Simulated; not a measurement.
# GeP₂H+ (quintet): correlated methods under varied settings, part 2 of 2

Gaussian basis; the settings change from run to run. Earlier steps stand in the parts before.

## 7. CCSD(T) on ROHF/cc-pVDZ

Contents of in.yaml:

```yaml
crystal:
  periodic: [false, false, false]
  atoms:
    - {symbol: P, position_ang: [0.000000, -0.744588, 1.759041]}
    - {symbol: Ge, position_ang: [0.000000, 0.588281, 0.024091]}
    - {symbol: P, position_ang: [0.000000, -0.643960, -1.905161]}
    - {symbol: H, position_ang: [0.000000, 0.273623, 2.754085]}
basis:
  gaussian: {orbitals: cc-pVDZ}
total_charge: 1
magnetization: {spin_polarized: false, initial_magnetization: 4}
correlation: {method: ccsd_t, electrons: valence, diis_vectors: 2}
```

Launch:

```
$ dft run in.yaml --threads 1 --pin off --events-out ev --progress --plain --max-ram 2393MiB
```

What it wrote:

```text
Functional definition: HF
  name "HF"
  cite "Fock, Z. Phys. 61, 126 (1930) doi:10.1007/BF01340294"
  parent pbe
  exchange = exact_x
  correlation = 0
759 factors; integrals over basis functions are off by at most 8.3e-4 eV
mean field evaluation 1: about -75022.5532 eV, gradient 9.5e0 eV
mean field evaluation 2: about -75022.5612 eV, gradient 9.5e0 eV
mean field evaluation 4: about -75023.3897 eV, gradient 2.2e0 eV
mean field evaluation 8: about -75023.4446 eV, gradient 3.4e-3 eV
mean field evaluation 16: about -75023.4348 eV, gradient 2.5e-1 eV
mean field evaluation 32: about -75021.6079 eV, gradient 3.4e0 eV
mean field evaluation 64: about -75021.0803 eV, gradient 7.9e-1 eV
mean field evaluation 96: about -75018.8595 eV, gradient 2.1e0 eV
mean field evaluation 128: about -75020.9640 eV, gradient 1.1e1 eV
mean field evaluation 160: about -75021.8515 eV, gradient 4.5e0 eV
mean field evaluation 192: about -75017.3505 eV, gradient 2.0e-1 eV
mean field -75023.44462299 eV, -2757.0607371778 hartree, gradient 5.0e-6 eV, S^2 6.000000; 5 other end points of the search recorded, 0 dependent functions left out
determinant -75023.44462299 eV, -2757.0607371778 hartree, with singles and doubles -75031.55989573 eV, -2757.3589679501 hartree
determinant -75022.09779154 eV, -2757.0112420347 hartree, with singles and doubles -75030.72495577 eV, -2757.3282844725 hartree
determinant -75021.10269171 eV, -2756.9746727906 hartree, with singles and doubles -75029.46625054 eV, -2757.2820279084 hartree
19 core orbitals not correlated: weight in the atoms' cores, before any rotation towards them, 1.000 or more for the frozen orbitals, at most 0.000 for the correlated occupied ones
reference -75023.44462299 eV, -2757.0607371778 hartree; 14, 10 occupied and 35, 39 virtual orbitals, 759 factors
second order -6.71182722 eV of doubles, -0.15298642 eV of singles
cycle   1  -8.11491356 eV  change    3.6e-4 eV  update   1.4e-3
cycle   2  -8.11536382 eV  change   -4.5e-4 eV  update   1.0e-3
cycle   3  -8.11509253 eV  change    2.7e-4 eV  update   4.6e-4
cycle   4  -8.11520062 eV  change   -1.1e-4 eV  update   1.9e-4
cycle   5  -8.11541314 eV  change   -2.1e-4 eV  update   9.7e-5
cycle   6  -8.11552186 eV  change   -1.1e-4 eV  update   4.3e-5
cycle   7  -8.11554840 eV  change   -2.7e-5 eV  update   2.3e-5
cycle   8  -8.11556481 eV  change   -1.6e-5 eV  update   1.5e-5
perturbative correction -0.32455981 eV, -0.0119273529 hartree
Total energy: -75031.88474761 eV, -2757.3709060366 hartree
```

Run time: 13 s. Hardware: 1 thread of Intel Xeon Platinum 8488C, shared host.

From the report: correlation -8.4401 eV; T1 0.023; largest double amplitude 0.05.

## 8. HF (UHF)/6-31G*

Edit in.yaml of step 7 so:

```diff
@@ -8,5 +8,6 @@
 basis:
-  gaussian: {orbitals: cc-pVDZ}
+  gaussian: {orbitals: "6-31G*"}
 total_charge: 1
-magnetization: {spin_polarized: false, initial_magnetization: 4}
-correlation: {method: ccsd_t, electrons: valence, diis_vectors: 2}
+magnetization: {spin_polarized: true, initial_magnetization: 4}
+hamiltonian: {xc: hf}
+output: {orbitals: {seedname: orbitals}}
```

Same command.

What it wrote:

```text
Functional definition: HF
  name "HF"
  cite "Fock, Z. Phys. 61, 126 (1930) doi:10.1007/BF01340294"
  parent pbe
  exchange = exact_x
  correlation = 0
672 factors; integrals over basis functions are off by at most 7.1e-4 eV
mean field evaluation 1: about -75014.4606 eV, gradient 9.0e0 eV
mean field evaluation 2: about -75014.4906 eV, gradient 9.0e0 eV
mean field evaluation 4: about -75015.5809 eV, gradient 1.8e0 eV
mean field evaluation 8: about -75015.6659 eV, gradient 2.0e-1 eV
mean field evaluation 16: about -75012.1739 eV, gradient 1.1e1 eV
mean field evaluation 32: about -75015.2137 eV, gradient 1.1e0 eV
mean field evaluation 64: about -75012.7202 eV, gradient 9.3e0 eV
mean field evaluation 96: about -75003.2484 eV, gradient 1.7e1 eV
mean field -75015.66883824 eV, -2756.7749823589 hartree, gradient 2.2e-5 eV, S^2 6.036174; 2 other end points of the search recorded, 0 dependent functions left out
reference -75015.66883824 eV, -2756.7749823589 hartree; 33, 29 occupied and 42, 46 virtual orbitals, 672 factors
Total energy: -75015.66883824 eV, -2756.7749823589 hartree
```

Wall time 4 s (1 thread of Intel Xeon Platinum 8488C, shared host).

From the report: ⟨S²⟩ of the determinant 6.036 (pure quintet: 6.00).

## 9. MP2 on UHF/STO-3G

Edit in.yaml of step 8 so:

```diff
@@ -8,6 +8,5 @@
 basis:
-  gaussian: {orbitals: "6-31G*"}
+  gaussian: {orbitals: STO-3G}
 total_charge: 1
 magnetization: {spin_polarized: true, initial_magnetization: 4}
-hamiltonian: {xc: hf}
-output: {orbitals: {seedname: orbitals}}
+correlation: {method: mp2, electrons: all}
```

The command is unchanged.

What it wrote:

```text
Functional definition: HF
  name "HF"
  cite "Fock, Z. Phys. 61, 126 (1930) doi:10.1007/BF01340294"
  parent pbe
  exchange = exact_x
  correlation = 0
378 factors; integrals over basis functions are off by at most 1.4e-5 eV
mean field evaluation 1: about -74175.7344 eV, gradient 6.2e0 eV
mean field evaluation 2: about -74175.7521 eV, gradient 6.2e0 eV
mean field evaluation 4: about -74176.4181 eV, gradient 1.3e0 eV
mean field evaluation 8: about -74176.4701 eV, gradient 4.4e-3 eV
mean field evaluation 16: about -74175.6079 eV, gradient 2.8e-6 eV
mean field evaluation 32: about -74175.1854 eV, gradient 5.1e0 eV
mean field -74176.47013355 eV, -2725.9349987907 hartree, gradient 3.9e-6 eV, S^2 6.022443; 7 other end points of the search recorded, 0 dependent functions left out
reference -74176.47013355 eV, -2725.9349987907 hartree; 33, 29 occupied and 4, 8 virtual orbitals, 378 factors
second order -1.69081491 eV of doubles, -0.00000000 eV of singles
Total energy: -74178.16094846 eV, -2725.9971350925 hartree
```

Wall time 0.87 s (1 thread of Intel Xeon Platinum 8488C, shared host).

From the report: ⟨S²⟩ of the determinant 6.022 (pure quintet: 6.00).

## 10. BCCD on ROHF/cc-pVDZ

Edit in.yaml of step 9 so:

```diff
@@ -8,5 +8,7 @@
 basis:
-  gaussian: {orbitals: STO-3G}
+  gaussian: {orbitals: cc-pVDZ}
 total_charge: 1
-magnetization: {spin_polarized: true, initial_magnetization: 4}
-correlation: {method: mp2, electrons: all}
+magnetization: {spin_polarized: false, initial_magnetization: 4}
+hamiltonian: {pseudopotentials: {relativity: scalar}}
+correlation: {method: bccd, electrons: outside_noble_gas}
+scf: {lower_state_search: off}
```

The command is unchanged.

What it wrote:

```text
Functional definition: HF
  name "HF"
  cite "Fock, Z. Phys. 61, 126 (1930) doi:10.1007/BF01340294"
  parent pbe
  exchange = exact_x
  correlation = 0
these checks for a lower state are left out or cut short: stability, starts, cluster_reference, orbital_swaps, neighbouring_geometries, increment
760 factors; integrals over basis functions are off by at most 8.3e-4 eV
mean field evaluation 1: about -75528.0285 eV, gradient 9.4e0 eV
mean field evaluation 2: about -75528.0360 eV, gradient 9.4e0 eV
mean field evaluation 4: about -75528.8594 eV, gradient 2.2e0 eV
mean field evaluation 8: about -75528.9140 eV, gradient 3.3e-3 eV
mean field -75528.91401040 eV, -2775.6363945457 hartree, gradient 4.8e-6 eV, S^2 6.000000; 0 other end points of the search recorded, 0 dependent functions left out
24 core orbitals not correlated: weight in the atoms' cores, before any rotation towards them, 0.999 or more for the frozen orbitals, at most 0.000 for the correlated occupied ones
reference -75528.91401040 eV, -2775.6363945457 hartree; 9, 5 occupied and 35, 39 virtual orbitals, 760 factors
second order -6.22866088 eV of doubles, -0.15000831 eV of singles
cycle   1  -7.28867996 eV  change   -9.1e-1 eV  update   9.1e-2
cycle   2  -7.60198330 eV  change   -3.1e-1 eV  update   3.6e-2
cycle   3  -7.65007287 eV  change   -4.8e-2 eV  update   2.1e-2
cycle   4  -7.64157546 eV  change    8.5e-3 eV  update   1.1e-2
cycle   5  -7.63772074 eV  change    3.9e-3 eV  update   4.7e-3
cycle   6  -7.63606412 eV  change    1.7e-3 eV  update   1.9e-3
cycle   7  -7.63610991 eV  change   -4.6e-5 eV  update   9.0e-4
cycle   8  -7.63644260 eV  change   -3.3e-4 eV  update   4.4e-4
cycle   9  -7.63639319 eV  change    4.9e-5 eV  update   2.6e-4
cycle  10  -7.63633757 eV  change    5.6e-5 eV  update   1.5e-4
cycle  11  -7.63637472 eV  change   -3.7e-5 eV  update   1.0e-4
cycle  12  -7.63634410 eV  change    3.1e-5 eV  update   5.7e-5
cycle  13  -7.63634007 eV  change    4.0e-6 eV  update   3.0e-5
cycle  14  -7.63631986 eV  change    2.0e-5 eV  update   1.2e-5
cycle  15  -7.63631854 eV  change    1.3e-6 eV  update   5.0e-6
Total energy: -75536.55032895 eV, -2775.9170240760 hartree
Relativity: scalar
Checks for a lower state left out: stability, starts, cluster_reference, orbital_swaps, neighbouring_geometries, increment
```

Wall time 2.6 s (1 thread of Intel Xeon Platinum 8488C, shared host).

From the report: correlation -7.6363 eV; largest double amplitude 0.06.

## 11. All runs side by side

Where basis and cores are those of an earlier UCCSDT(Q)/cc-pVDZ run (-75031.4490 eV), and the records show the same count of frozen orbitals and kind of state, the miss against it is given; a blank cell means that this couldn't be shown.

```csv
level,correlated,functions,energy (eV),from UCCSDT(Q) (meV),time
HF (ROHF)/cc-pVDZ,,68,-75023.4448,8004.1,7 s
MP2 on ROHF/cc-pVDZ,valence,68,-75030.3094,,3.1 s
BCCD(T) on UHF/cc-pVDZ,outside noble gas,68,-75031.3709,78.1,12 s
"CASCI(8,6)/STO-3G",,37,-74176.3649,,0.99 s
CCSD(T) on UHF/6-31G,valence,57,-75020.0340,,4.8 s
CCSD(T) on ROHF/cc-pVDZ,valence,68,-75031.8847,,13 s
HF (UHF)/6-31G*,,75,-75015.6688,,4 s
MP2 on UHF/STO-3G,all,37,-74178.1609,,0.87 s
BCCD on ROHF/cc-pVDZ (relativity set),outside noble gas,68,-75536.5503,,2.6 s
```

## 12. What came out

The summary covers parts 1 to 2.

| quantity | value |
| --- | --- |
| runs | 9 |
| quickest | MP2 on UHF/STO-3G, 0.87 s |
| slowest | CCSD(T) on ROHF/cc-pVDZ, 13 s |

**Reading.** Total energies in different bases, with other cores or another treatment of relativity can't be set against each other. «valence» and «outside noble gas» are the program's key words; the logs give how many orbitals each freezes, and for Ga to Kr the 3d shell needn't follow the word's plain sense. CCSD(T) on ROHF/cc-pVDZ took 14 times as long as MP2 on UHF/STO-3G; the jobs differ in more than the method. Hartree-Fock, CASSCF and CASCI lack dynamic correlation by design.
